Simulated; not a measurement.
# CdF2 (Fm-3m): scan of the energy under strain, by script

What does a strain cost in CdF2 (Fm-3m)? The task is a scan of the energy under strain, for CdF2 (Fm-3m).

Computed with an electronic-structure code, driven from Python. Level of theory: DFT PBE, plane waves, PAW.

### Step 1. The system

It takes space group Fm-3m (No. 225, cubic). The conventional cell has a = 5.388 Å, b = 5.388 Å, c = 5.388 Å, α = 90.00°, β = 90.00°, γ = 90.00°. Around Cd (site symmetry m-3m) lie 8 F at 2.33 Å. Around F (site symmetry -43m) lie 4 Cd at 2.33 Å.

The script holds or builds the structure itself.

### Step 2. The script

strain.py reads:

```python
"""Energy of CdF2 under rhombohedral strain, ions carried with the cell."""

import dft
import matplotlib.pyplot as plt
import numpy as np

VECTORS = np.array([
    [0.0, 2.694, 2.694],
    [2.694, 0.0, 2.694],
    [2.694, 2.694, 0.0],
])
SITES = [
    ("Cd", [0.0, 0.0, 0.0]),
    ("F", [0.25, 0.25, 0.25]),
    ("F", [0.75, 0.75, 0.75]),
]


def build(cell):
    crystal = dft.Crystal(lattice=dft.Lattice.of(cell))
    for symbol, position in SITES:
        crystal = crystal.atom(symbol, position)
    return crystal

# clamped ions: the fractional positions stay as typed
values = np.linspace(-0.03, 0.03, 5)
energies = []
for d in values:
    strain = d / 2 * (np.ones((3, 3)) - np.eye(3))
    cell = VECTORS @ (np.eye(3) + strain)
    job = (
        build(cell).calculation()
        .basis(550)
        .functional("PBE")
        .occupations("gaussian", width=0.02)
        .kpoints(6, 6, 6)
        .stress()
    )
    data = job.run().report
    energies.append(data["free_energy_ev"] / len(SITES))
    s = data["stress_gpa"]
    print(f"d = {d:+.4f}  stress xx yy zz xy (GPa, compression positive): {s[0][0]:8.3f} {s[1][1]:8.3f} {s[2][2]:8.3f} {s[0][1]:8.3f}")
energies = np.array(energies)

for value, e in zip(values, energies):
    print(f"strain {value:7.3f}   E - Emin = {1000 * (e - energies.min()):9.3f} meV/atom")
plt.figure(figsize=(4.5, 3))
plt.plot(values, 1000 * (energies - energies.min()), "o-")
plt.xlabel("strain")
plt.ylabel("meV/atom")
plt.tight_layout()
plt.savefig("strain.png", dpi=100)
curvature = 2 * np.polyfit(values, energies, 3)[1]
volume = abs(np.linalg.det(VECTORS)) / len(SITES)
print(f"d2E/dd2 over the volume: {curvature / volume * 160.21766:.1f} GPa")
```

### Step 3. Running it

The run is started by

```console
$ python strain.py
```

Output:

```text
d = -0.0300  stress xx yy zz xy (GPa, compression positive):    5.816    5.816    5.816    0.999
d = -0.0150  stress xx yy zz xy (GPa, compression positive):    5.535    5.535    5.535    0.460
d = +0.0000  stress xx yy zz xy (GPa, compression positive):    5.445    5.445    5.445    0.000
d = +0.0150  stress xx yy zz xy (GPa, compression positive):    5.531    5.531    5.531   -0.398
d = +0.0300  stress xx yy zz xy (GPa, compression positive):    5.778    5.778    5.778   -0.749
strain  -0.030   E - Emin =     3.816 meV/atom
strain  -0.015   E - Emin =     0.904 meV/atom
strain   0.000   E - Emin =     0.000 meV/atom
strain   0.015   E - Emin =     0.820 meV/atom
strain   0.030   E - Emin =     3.138 meV/atom
d2E/dd2 over the volume: 95.1 GPa
```

Wall time 7.2 s (1 thread of Arm Neoverse V2, shared host); peak memory 0.42 GiB.

### Step 4. The engine's runs

One row for each of the 5 runs:

| run | strain | energy from run 3 (meV/atom) | pressure (GPa) | SCF cycles | CPU time (s) |
| --- | --- | --- | --- | --- | --- |
| 1 | -0.030 | 3.82 | 5.82 | 6 | 1.5 |
| 2 | -0.015 | 0.90 | 5.54 | 6 | 1.3 |
| 3 | 0.000 | 0.00 | 5.45 | 6 | 0.73 |
| 4 | 0.015 | 0.82 | 5.53 | 6 | 1.3 |
| 5 | 0.030 | 3.14 | 5.78 | 6 | 1.3 |

### Step 5. What came out

| quantity | value |
| --- | --- |
| curvature under the strain | 95.1 GPa |
| runs compared | 5 |
| range of energy | 3.82 meV/atom |
| lowest point, strain | 0.000 |

What this shows: Against the unstrained cell the energy per atom changes by +3.82 meV at one end of the scan and +3.14 meV at the other, and its second derivative over the volume is 95.1 GPa. What to keep in mind:
- The curvature belongs to this strain pattern and to the cell's stress; it equals a single elastic constant only for simple patterns.
- At these settings the cell as given stands under about 5 GPa, so it isn't at this functional's equilibrium volume.
- The ions keep their fractional positions (clamped ions).
